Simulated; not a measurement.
# Na4RuO: a trial structure relaxed

The task: take a trial cell of Na4RuO to zero force and stress.

Program: an electronic-structure code. Level of theory: DFT PBE, scalar-relativistic, plane waves, PAW. These are calculated values, not measurements.

## Step 1: The structure to begin with

Symmetry: F-43m, No. 216, cubic system. The conventional cell has a = 7.690 Å, b = 7.690 Å, c = 7.690 Å, α = 90.00°, β = 90.00°, γ = 90.00°. Around Na (site symmetry 3m) lie 6 Na at 2.70 to 2.74 Å and 3 Ru at 3.19 Å and 3 O at 3.19 Å. Ru (site symmetry -43m) is surrounded by 12 Na at 3.19 Å and 4 O at 3.33 Å. O (site symmetry -43m) has 12 Na at 3.19 Å and 4 Ru at 3.33 Å as nearest neighbours.

Structure file:

```xyz
6
Lattice="0.0000 3.8449 3.8449 3.8449 0.0000 3.8449 3.8449 3.8449 0.0000" Properties=species:S:1:pos:R:3 pbc="T T T"
Na    2.8896    4.8001    2.8896
Na    2.8896    2.8896    4.8001
Na    4.8001    4.8001    4.8001
Na    4.8001    2.8896    2.8896
Ru    1.9224    1.9224    1.9224
O     0.0000    0.0000    0.0000
```

Recipe of the guess: species swapped into a database cell of YMnNi4 (F-43m, No. 216), with O on the Y sites, Ru on the Mn sites and Na on the Ni sites. The dimensions are guesses.

## Step 2: Probe: one point on a coarse mesh

Contents of input.yaml:

```yaml
crystal:
  lattice:
    - [0.0, 3.84485085, 3.84485085]
    - [3.84485085, 0.0, 3.84485085]
    - [3.84485085, 3.84485085, 0.0]
  atoms:
    - { symbol: Na, position: [0.62422433, 0.127327, 0.62422433] }
    - { symbol: Na, position: [0.62422433, 0.62422433, 0.127327] }
    - { symbol: Na, position: [0.62422433, 0.62422433, 0.62422433] }
    - { symbol: Na, position: [0.127327, 0.62422433, 0.62422433] }
    - { symbol: Ru, position: [0.25, 0.25, 0.25], spin: 1.0 }
    - { symbol: O, position: [0.0, 0.0, 0.0] }
basis:
  ecutwfc: 420
kpoints:
  mp_grid: { grid: [4, 4, 4] }
hamiltonian:
  xc: pbe
scf:
  occupations: { method: gaussian, width: 0.1 }
  lower_state_search: "off"
output:
  forces: true
  stress: true
  eigenvalues: true
  populations: true
magnetization:
  spin_polarized: true
```

Run with:

```console
$ dft run input.yaml --threads 1 --pin off --max-ram 2560MiB --backend cpu --events-out ev --progress --plain --runs-dir out
```

Log, cut to the lines that bear on the results:

```text
Warning: RAYON_NUM_THREADS=1 ignored (pool sized by the plan → 1); use --threads N
[...]
Pseudopotentials: kind: paw
Pseudopotential: Na, paw, valence charge 9, recommended cutoff 420 eV (normal), Na.paw
Pseudopotential: Ru, paw, valence charge 16, recommended cutoff 420 eV (normal), Ru.paw
Pseudopotential: O, paw, valence charge 6, recommended cutoff 420 eV (normal), O.paw
Functional definition: PBE
[...]
Crystal: 6 atoms, lattice volume = 113.676 Å³
Basis set: ecut = 420 eV, 2229 PW (Γ), exchange–correlation on 80×80×80 points (8 copies of the dense FFT grid, shifted against one another)
Bands: 36, of which v1, the nominal top of the filled ones, is band 29 counted from 1 (28 counted from 0)
Symmetry: 24 space group operations
Space group: F-43m (ITA 216), of the structure as read, at distance tolerance 4.8e-5 Å
Magnetic group: BNS 216.74 (UNI 1576), of the structure as read, at distance tolerance 4.8e-5 Å
k-points: 8 of 64 (time reversal used)
[...]
Starting moments: Σ|m| = 1 μB on 1 of 6 sites
[...]
SCF iter   1: F=—  HF=-12397.324609 eV  |F-HF|=—  |Δ(HF+E_count)|=         —  Δρ=1.25e-1 (↑1.25e-1 ↓1.22e-1)  dr2=1.11e2  dr2_m=8.86e-2  M=0.875 μB ∫|m|=0.985 μB  β_m=0.30  ethr=3.10e-3  ⟨swp⟩=5.8  Hψ=2151  notcnv=0
[...]
spin=Collinear: Kerker preconditioning applied to the charge; magnetization (m = ρ↑ − ρ↓) channel mixes plain (no charge-response kernel on spin).
[...]
SCF converged after 18 iterations
Magnetization: 2.0155 μB (30.0077 up, 27.9923 down)
Absolute magnetization: 2.4173 μB (∫|ρ↑−ρ↓|, with the PAW one-centre terms)
Spin contamination: 0.1021 ħ² per cell (⟨S²⟩ above its minimum at these occupations)
Per-site moments (μB) at R_I (Å): [(-0.0211631681930709, 1.1145129294942342), (-0.021163168193071066, 1.1145129294942342), (-0.021163168193070837, 1.1145129294942342), (-0.02116316819307092, 1.1145129294942342), (1.8735180387333792, 1.3143073937439287), (0.16602792264099306, 1.315791074564845)]
Free energy (F): -12384.089334 eV
[...]
E sigma→0 (E₀):  -12384.076349 eV
Entropy (-TS):   -0.025970 eV (-4.328 meV/atom)
Fermi energy:    6.074234 eV
[...]
--- Forces (eV/Å), atoms counted from 1 ---
  atom   1  Na    -0.15831043     0.15831043    -0.15831043
  atom   2  Na    -0.15831043    -0.15831043     0.15831043
  atom   3  Na     0.15831043     0.15831043     0.15831043
  atom   4  Na     0.15831043    -0.15831043    -0.15831043
  atom   5  Ru     0.00000000    -0.00000000     0.00000000
  atom   6  O     -0.00000000     0.00000000     0.00000000
[...]
--- Stress (GPa, compression-positive) ---
        1.912013       0.000000       0.000000
        0.000000       1.912013      -0.000000
        0.000000      -0.000000       1.912013
  P = ⅓ Tr σ = 1.9120 GPa (19.120 kbar)
--- Band table (eV; the first three rows and the last of 16) ---
[...]
--- Löwdin populations: 6 sites ---
  site symbol       q [e]    m [muB]
     0     Na      8.5941    -0.0487
     1     Na      8.5941    -0.0487
     2     Na      8.5941    -0.0487
     3     Na      8.5941    -0.0487
     4     Ru     16.4299     2.0450
     5      O      6.9133     0.1743
  spilling = 0.004836 (of n_electrons = 58.000000)
```

It took 11 s on 1 thread of Arm Neoverse V2, shared host; peak memory 0.36 GiB.

By site:

```csv
atom,moment in the atom's sphere (μB),Löwdin electrons
Na1,-0.02,8.59
Na2,-0.02,8.59
Na3,-0.02,8.59
Na4,-0.02,8.59
Ru5,1.87,16.43
O6,0.17,6.91
```

The Löwdin counts miss 0.28 of the 58 electrons, which the atomic orbitals do not span, so they are no charges.

From the probe: pressure 1.9 GPa, largest force 0.27 eV/Å, gap on this mesh none (metal). The relaxation goes to the converged mesh at once.

## Step 3: Full relaxation

Edit input.yaml of step 2 so:

```diff
@@ -10,4 +10,4 @@
     - { symbol: Na, position: [0.127327, 0.62422433, 0.62422433] }
-    - { symbol: Ru, position: [0.25, 0.25, 0.25], spin: 1.0 }
-    - { symbol: O, position: [0.0, 0.0, 0.0] }
+    - { symbol: Ru, position: [0.25, 0.25, 0.25], spin: 2.06 }
+    - { symbol: O, position: [0.0, 0.0, 0.0], spin: 0.18 }
 basis:
@@ -15,3 +15,3 @@
 kpoints:
-  mp_grid: { grid: [4, 4, 4] }
+  mp_grid: { grid: [8, 8, 8] }
 hamiltonian:
@@ -20,3 +20,2 @@
   occupations: { method: gaussian, width: 0.1 }
-  lower_state_search: "off"
 output:
@@ -28 +27,6 @@
   spin_polarized: true
+relax:
+  adjacent_minimum: "off"
+  f_tol: 0.01
+  max_steps: 80
+  cell: { stress_tol: 0.05 }
```

Run with:

```console
$ dft run input.yaml --threads 1 --pin off --max-ram 2560MiB --backend cpu --events-out ev --progress --plain --runs-dir out
```

Log:

```text
Warning: RAYON_NUM_THREADS=1 ignored (pool sized by the plan → 1); use --threads N
Engine: dft, aarch64-unknown-linux-gnu
[... 5 set-up lines as earlier in the session ...]
  parameter kappa = 0.804
  parameter beta = 0.06672455060314922
  exchange = pbe_x(kappa = kappa, mu = beta*pi^2/3)
  correlation = pbe_c(beta = beta)
Crystal: 6 atoms, lattice volume = 113.676 Å³
Basis set: ecut = 420 eV, 2229 PW (Γ), exchange–correlation on 80×80×80 points (8 copies of the dense FFT grid, shifted against one another)
Bands: 37, of which v1, the nominal top of the filled ones, is band 29 counted from 1 (28 counted from 0)
[... 2 set-up lines as earlier in the session ...]
Magnetic group: BNS 216.74 (UNI 1576), of the structure as read, at distance tolerance 4.8e-5 Å
k-points: 29 of 512 (time reversal used)
Non-local potential: Na, projectors of the file, l = 0: 3, l = 1: 2, l = 2: 1
Non-local potential: Ru, projectors of the file, l = 0: 3, l = 1: 2, l = 2: 2, l = 3: 1
Non-local potential: O, projectors of the file, l = 0: 2, l = 1: 2, l = 2: 1
PAW form: soft (Blöchl's): semilocal exchange-correlation on the pseudo side does not see the compensation charge
PAW one-centre angular grid: Na, 110 points (default); XC on 64 Gauss nodes
PAW one-centre angular grid: Ru, 590 points (default); XC on 64 Gauss nodes
PAW one-centre angular grid: O, 110 points (default); XC on 64 Gauss nodes
Initial density: superposition of atomic densities (chi_scale 0.1, normalization cell, long waves kept (reshape's long-wave potential 0.00 eV rms))
Starting moments: Σ|m| = 2.24 μB on 2 of 6 sites
Initial wavefunctions: pseudopotential atomic-orbital guess
Functional: x = pbe(κ = 0.804, μ = 0.2195149727645171), c = pbe(β = 0.06672455060314922)
SCF iter   1: F=—  HF=-12388.978218 eV  |F-HF|=—  |Δ(HF+E_count)|=         —  Δρ=7.99e-2 (↑7.99e-2 ↓7.64e-2)  dr2=3.84e1  dr2_m=2.36e-2  M=2.026 μB ∫|m|=2.312 μB  β_m=0.30  ethr=3.10e-3  ⟨swp⟩=5.8  Hψ=7979  notcnv=0
Mixer restart at iter 1: flushing history
preconditioner: auto → Kerker (q_TF=auto, 2.439 Å⁻¹)  [metal: Δε(μ)=0.001 eV  Ē_g=5.421 eV  σ=0.100 eV  W_gap=0.01  n_scr=26 (ndim 8)  ℏωp=14.8 eV  f_vac=0.000  D(μ)=6.89/eV (n_scr^D=64)]
spin=Collinear: Kerker preconditioning applied to the charge; magnetization (m = ρ↑ − ρ↓) channel mixes plain (no charge-response kernel on spin).
SCF iter   2: F=—  HF=-12386.233348 eV  |F-HF|=—  |Δ(HF+E_count)|=    2.74e0  Δρ=3.83e-2 (↑3.79e-2 ↓3.83e-2)  dr2=1.21e1  dr2_m=2.01e-2  M=1.989 μB ∫|m|=2.314 μB  β_m=0.45  ethr=3.10e-3  ⟨swp⟩=3.4  Hψ=4596  notcnv=0  defer=133
SCF iter   3: F=—  HF=-12383.117727 eV  |F-HF|=—  |Δ(HF+E_count)|=    3.12e0  Δρ=1.63e-2 (↑1.43e-2 ↓1.63e-2)  dr2=1.07e0  dr2_m=2.97e-2  M=1.985 μB ∫|m|=2.347 μB  β_m=0.72  ethr=3.10e-3  ⟨swp⟩=4.0  Hψ=5039  notcnv=0  defer=137
SCF iter   4: F=—  HF=-12384.066207 eV  |F-HF|=—  |Δ(HF+E_count)|=   9.48e-1  Δρ=5.33e-3 (↑5.33e-3 ↓4.96e-3)  dr2=1.46e-1  dr2_m=3.22e-4  M=2.010 μB ∫|m|=2.407 μB  β_m=0.79  ethr=1.85e-3  ⟨swp⟩=2.0  Hψ=3817  notcnv=0  defer=142
SCF iter   5: F=—  HF=-12384.064671 eV  |F-HF|=—  |Δ(HF+E_count)|=         —  Δρ=3.12e-3 (↑3.12e-3 ↓2.75e-3)  dr2=5.69e-2  dr2_m=4.78e-4  M=2.012 μB ∫|m|=2.424 μB  β_m=0.79  ethr=2.53e-4  ⟨swp⟩=2.1  Hψ=3575  notcnv=0  defer=145
Mixer restart at iter 5: flushing history
SCF iter   6: F=—  HF=-12384.072965 eV  |F-HF|=—  |Δ(HF+E_count)|=   8.29e-3  Δρ=1.64e-3 (↑1.59e-3 ↓1.64e-3)  dr2=1.25e-2  dr2_m=8.96e-5  M=2.011 μB ∫|m|=2.432 μB  β_m=0.90  ethr=9.80e-5  ⟨swp⟩=2.0  Hψ=3653  notcnv=0  defer=146
SCF iter   7: F=—  HF=-12384.072088 eV  |F-HF|=—  |Δ(HF+E_count)|=   8.77e-4  Δρ=8.18e-4 (↑4.36e-4 ↓8.18e-4)  dr2=2.42e-3  dr2_m=1.34e-4  M=2.004 μB ∫|m|=2.428 μB  β_m=0.94  ethr=2.16e-5  ⟨swp⟩=1.8  Hψ=2453  notcnv=0  defer=147
SCF iter   8: F=—  HF=-12384.072928 eV  |F-HF|=—  |Δ(HF+E_count)|=   8.40e-4  Δρ=3.70e-4 (↑3.47e-4 ↓3.70e-4)  dr2=5.24e-4  dr2_m=4.77e-5  M=2.002 μB ∫|m|=2.427 μB  β_m=0.97  ethr=4.16e-6  ⟨swp⟩=2.0  Hψ=3716  notcnv=0  defer=147
SCF iter   9: F=—  HF=-12384.072871 eV  |F-HF|=—  |Δ(HF+E_count)|=   5.65e-5  Δρ=1.11e-4 (↑7.33e-5 ↓1.11e-4)  dr2=9.62e-5  dr2_m=1.78e-6  M=2.003 μB ∫|m|=2.428 μB  β_m=0.99  ethr=9.04e-7  ⟨swp⟩=2.0  Hψ=3668  notcnv=0  defer=147
SCF iter  10: F=—  HF=-12384.072873 eV  |F-HF|=—  |Δ(HF+E_count)|=   1.48e-6  Δρ=7.43e-5 (↑4.49e-5 ↓7.43e-5)  dr2=2.22e-5  dr2_m=7.14e-7  M=2.004 μB ∫|m|=2.431 μB  β_m=0.99  ethr=1.66e-7  ⟨swp⟩=2.0  Hψ=2551  notcnv=0  defer=147
SCF iter  11: F=—  HF=-12384.072875 eV  |F-HF|=—  |Δ(HF+E_count)|=   2.15e-6  Δρ=4.43e-5 (↑4.09e-5 ↓4.43e-5)  dr2=1.02e-5  dr2_m=1.26e-8  M=2.004 μB ∫|m|=2.431 μB  β_m=0.96  ethr=3.83e-8  ⟨swp⟩=2.0  Hψ=2672  notcnv=0  defer=147
SCF iter  12: F=—  HF=-12384.072873 eV  |F-HF|=—  |Δ(HF+E_count)|=   1.56e-6  Δρ=1.70e-5 (↑7.22e-6 ↓1.70e-5)  dr2=1.40e-6  dr2_m=4.69e-8  M=2.004 μB ∫|m|=2.431 μB  β_m=0.98  ethr=1.76e-8  ⟨swp⟩=2.0  Hψ=2662  notcnv=0  defer=147
SCF iter  13: F=—  HF=-12384.072873 eV  |F-HF|=—  |Δ(HF+E_count)|=   2.09e-7  Δρ=6.12e-6 (↑3.21e-6 ↓6.12e-6)  dr2=1.64e-7  dr2_m=4.95e-9  M=2.004 μB ∫|m|=2.431 μB  β_m=0.99  ethr=2.41e-9  ⟨swp⟩=1.6  Hψ=2379  notcnv=0  defer=147
SCF iter  14: F=—  HF=-12384.072873 eV  |F-HF|=—  |Δ(HF+E_count)|=   1.66e-8  Δρ=8.19e-7 (↑7.56e-7 ↓8.19e-7)  dr2=2.12e-9  dr2_m=9.06e-11  M=2.004 μB ∫|m|=2.432 μB  β_m=0.91  ethr=2.82e-10  ⟨swp⟩=2.6  Hψ=3231  notcnv=0  defer=147
SCF iter  15: F=-12384.072873 eV  HF=-12384.072873 eV  |F-HF|=3.29e-9  |Δ(HF+E_count)|=  1.16e-10  Δρ=9.14e-7 (↑4.12e-7 ↓9.14e-7)  dr2=3.91e-9  dr2_m=1.03e-10  M=2.004 μB ∫|m|=2.432 μB  ethr=3.66e-12  ⟨swp⟩=8.1  Hψ=8379  notcnv=0
SCF 1 converged in 15 iterations: F = -12384.072873 eV  dr2 = 3.91e-9
relax step   1: F+E_penalty+E_count = -12384.07287325 eV  Δ(F+E_penalty+E_count) = +0.000e0 eV  max|allowed force component| = 1.552e-1 eV/Å  Δτ_max = 0.0000 Å  P = +1.851 GPa  Ω = 113.676 Å³  (15 SCF iters, dr2 threshold 1.00e-7 eV, accepted)
[... from here on, the SCF cycles and remarks between the steps are left out ...]
relax step   2: F+E_penalty+E_count = -12384.11319270 eV  Δ(F+E_penalty+E_count) = -4.032e-2 eV  max|allowed force component| = 4.311e-2 eV/Å  Δτ_max = 0.0146 Å  P = +0.894 GPa  Ω = 117.584 Å³  energy of the carried Pulay correction = -2.811e-3 eV  (9 SCF iters, dr2 threshold 6.00e-7 eV, accepted)
relax step   3: F+E_penalty+E_count = -12384.12321351 eV  Δ(F+E_penalty+E_count) = -1.002e-2 eV  max|allowed force component| = 1.847e-3 eV/Å  Δτ_max = 0.0049 Å  P = +0.090 GPa  Ω = 121.599 Å³  energy of the carried Pulay correction = -5.601e-3 eV  (11 SCF iters, dr2 threshold 6.00e-7 eV, accepted)
relax step   4: F+E_penalty+E_count = -12384.12303150 eV  Δ(F+E_penalty+E_count) = +1.820e-4 eV  max|allowed force component| = 4.369e-5 eV/Å  Δτ_max = 0.0001 Å  P = +0.004 GPa  Ω = 122.068 Å³  energy of the carried Pulay correction = -5.921e-3 eV  (9 SCF iters, dr2 threshold 2.00e-8 eV, accepted)
relax step   5: F+E_penalty+E_count = -12384.13135643 eV  Δ(F+E_penalty+E_count) = -8.325e-3 eV  max|allowed force component| = 5.841e-5 eV/Å  Δτ_max = 0.0000 Å  P = +0.104 GPa  Ω = 122.068 Å³  stress off target by 1.04e-1 GPa  SCF on the basis re-selected at this cell (its energy is not comparable with the rows above)  (13 SCF iters)
relax step   6: F+E_penalty+E_count = -12384.13115329 eV  Δ(F+E_penalty+E_count) = +2.031e-4 eV  max|allowed force component| = 3.153e-3 eV/Å  Δτ_max = 0.0007 Å  P = +0.007 GPa  Ω = 122.670 Å³  energy of the carried Pulay correction = -4.037e-4 eV  (10 SCF iters, dr2 threshold 2.72e-8 eV, accepted)
relax step   7: F+E_penalty+E_count = -12384.13159405 eV  Δ(F+E_penalty+E_count) = -4.408e-4 eV  max|allowed force component| = 3.152e-3 eV/Å  Δτ_max = 0.0000 Å  P = +0.009 GPa  Ω = 122.670 Å³  stress off target by 8.61e-3 GPa  SCF on the basis re-selected at this cell (its energy is not comparable with the rows above)  (9 SCF iters)
basis re-selected at this cell: Δ(F+E_penalty+E_count) = -4.408e-4 eV, ΔP = +0.001 GPa vs the last step (what re-selecting the basis moved, of the pressure what is left beyond the Pulay correction that the steps carried, after the strain that the cell walked since its last selection, with what the two solves' SCF thresholds leave and, on support functions, any second-order correction that the steps lacked; it is no measure of the basis error at this ecutwfc). This SCF's stress stands 8.61e-3 GPa from its target on what of the cell is left free (relax.cell.stress_tol is 5.00e-2 GPa) and its largest allowed force component is 3.15e-3 eV/Å (relax.f_tol is 1.00e-2 eV/Å): within both
SCF converged after 9 iterations
Magnetization: 2.0984 μB (30.0492 up, 27.9508 down)
Absolute magnetization: 2.5894 μB (∫|ρ↑−ρ↓|, with the PAW one-centre terms)
Spin contamination: 0.1386 ħ² per cell (⟨S²⟩ above its minimum at these occupations)
Per-site moments (μB) at R_I (Å): [(-0.026515243297105272, 1.1443597381403097), (-0.02651524329710522, 1.1443597381403097), (-0.02651524329710518, 1.1443597381403097), (-0.02651524329710527, 1.1443597381403097), (1.9892321861006554, 1.3494852359661993), (0.19166873591645192, 1.3482186166193824)]
Free energy (F): -12384.131594 eV
Harris-Foulkes:  -12384.131594 eV  (|F-HF|=2.18e-11)
Internal energy: -12384.108294 eV  (E = F + TS)
E sigma→0 (E₀):  -12384.119944 eV
Entropy (-TS):   -0.023300 eV (-3.883 meV/atom)
Fermi energy:    5.399589 eV
--- Per-component energies (eV) ---
  E_band       = -1164.704961
  E_kinetic    = 1166.093318
  E_local      = -7515.297849  (includes V_loc(G=0)·N_el)
  E_nonlocal   = 859.811610
  E_hartree    = 2634.913385
  E_xc         = -415.173434
  E_vxc        = -526.519286  (∫ρ·V_xc dr)
  E_paw        = -4672.436599  (= ΣΔE_a)
  E_vpaw       = -418.621328  (= ΣTr[D̂ρ^β])
  E_aug_tail   = 0.001948  (compensation charges beyond the density's cutoff)
  E_ewald      = -4442.020674
  E_smearing   = -0.023300  (= −TS)
  E_closure    = -0.000000  (closes the sum)
  Σ components = -12384.131594   (vs F -12384.131594, Δ=0.00e0)
--- Forces (eV/Å), atoms counted from 1 ---
  atom   1  Na    -0.00315186     0.00315186    -0.00315186
  atom   2  Na    -0.00315186    -0.00315186     0.00315186
  atom   3  Na     0.00315186     0.00315186     0.00315186
  atom   4  Na     0.00315186    -0.00315186    -0.00315186
  atom   5  Ru     0.00000000    -0.00000000    -0.00000000
  atom   6  O     -0.00000000     0.00000000     0.00000000
  max |Σ_I F_I| component: 6.75e-17 eV/Å
--- Stress (GPa, compression-positive) ---
        0.008607       0.000000       0.000000
        0.000000       0.008607       0.000000
        0.000000       0.000000       0.008607
  P = ⅓ Tr σ = 0.0086 GPa (0.086 kbar)
--- Band table (eV; the first three rows and the last of 58) ---
  k-point 0 ↑: bands = ["-66.9356", "-47.8307", "-47.7778", "-47.7778", "-47.7778", "-37.0112", "-37.0112", "-37.0112", "-20.1496", "-19.8444", "-19.8444", "-19.8444", "-19.7118", "-19.7118", "-19.6173", "-19.6173", "-19.6173", "-19.5645", "-19.5645", "-19.5645", "-10.5541", "1.8792", "3.1646", "3.1646", "3.1646", "4.1301", "4.1301", "4.3810", "4.3810", "4.3810", "7.8953", "8.3256", "8.3256", "8.3256", "9.3046", "11.0068", "11.0068"]
[... 3 lines left out ...]
--- Relaxed structure (5 steps of the walk, 5 accepted, 2 SCFs on fresh bases) ---
  F+E_penalty+E_count = -12384.13159405 eV   max|allowed force component| = 3.152e-3 eV/Å   (the final SCF, on the basis selected at the relaxed cell)
  cell:  # Å, volume = 122.6697 Å³
    - [2.4457647758416697e-33, 3.9436870152671837, 3.9436870152671837]
    - [3.9436870152671837, -7.993436423950705e-34, 3.9436870152671837]
    - [3.9436870152671837, 3.9436870152671837, 6.686965358740709e-35]
  atoms:
    - { symbol: Na, position: [0.625645591207557, 0.12306322637732892, 0.625645591207557] }
    - { symbol: Na, position: [0.625645591207557, 0.625645591207557, 0.12306322637732892] }
    - { symbol: Na, position: [0.625645591207557, 0.625645591207557, 0.625645591207557] }
    - { symbol: Na, position: [0.12306322637732892, 0.625645591207557, 0.625645591207557] }
    - { symbol: Ru, position: [0.25, 0.25, 0.25] }
    - { symbol: O, position: [1.5082736967080258e-17, 1.5169683296831815e-17, 1.5046900979817777e-17] }
--- Löwdin populations: 6 sites ---
  site symbol       q [e]    m [muB]
     0     Na      8.6063    -0.0590
     1     Na      8.6063    -0.0590
     2     Na      8.6063    -0.0590
     3     Na      8.6063    -0.0590
     4     Ru     16.3927     2.1541
     5      O      6.8993     0.1993
  spilling = 0.004872 (of n_electrons = 58.000000)
```

Run time: 3.3 min. Hardware: 1 thread of Arm Neoverse V2, shared host; peak memory 0.49 GiB.

Step by step:

| step | E - E(step 1) (eV/cell) | largest force component (eV/Å) | pressure (GPa) | volume (Å³) |
| --- | --- | --- | --- | --- |
| 1 | 0.0000 | 0.1552 | 1.85 | 113.68 |
| 2 | -0.0403 | 0.0431 | 0.89 | 117.58 |
| 3 | -0.0503 | 0.0018 | 0.09 | 121.60 |
| 4 | -0.0502 | 0.0000 | 0.00 | 122.07 |
| 5 | -0.0585 | 0.0001 | 0.10 | 122.07 |
| 6 | -0.0583 | 0.0032 | 0.01 | 122.67 |
| 7 | -0.0587 | 0.0032 | 0.01 | 122.67 |

Step 1 is the start. Steps 5, 7 each repeat the geometry before them on a plane-wave basis chosen anew, so the energy can jump there without any move.

Lengths and angles in the start's conventional setting:

|  | before | after | change |
| --- | --- | --- | --- |
| a (Å) | 7.690 | 7.887 | +2.6 % |
| b (Å) | 7.690 | 7.887 | +2.6 % |
| c (Å) | 7.690 | 7.887 | +2.6 % |
| volume (Å³/atom) | 18.95 | 20.44 | +7.9 % |
| shortest distance (Å) | 2.702 | 2.774 | +2.7 % |
| space group (0.01 Å) | F-43m | F-43m | same |

Forces and stress were held to the start's 24 operations: a distortion of lower symmetry was not tested.

Site by site:

```
atom  moment in the atom's sphere (μB)  Löwdin electrons
 Na1                             -0.03              8.61
 Na2                             -0.03              8.61
 Na3                             -0.03              8.61
 Na4                             -0.03              8.61
 Ru5                              1.99             16.39
  O6                              0.19              6.90
```

The Löwdin counts miss 0.28 of the 58 electrons, which the atomic orbitals do not span, so they are no charges.

[end of part 1 of 2]
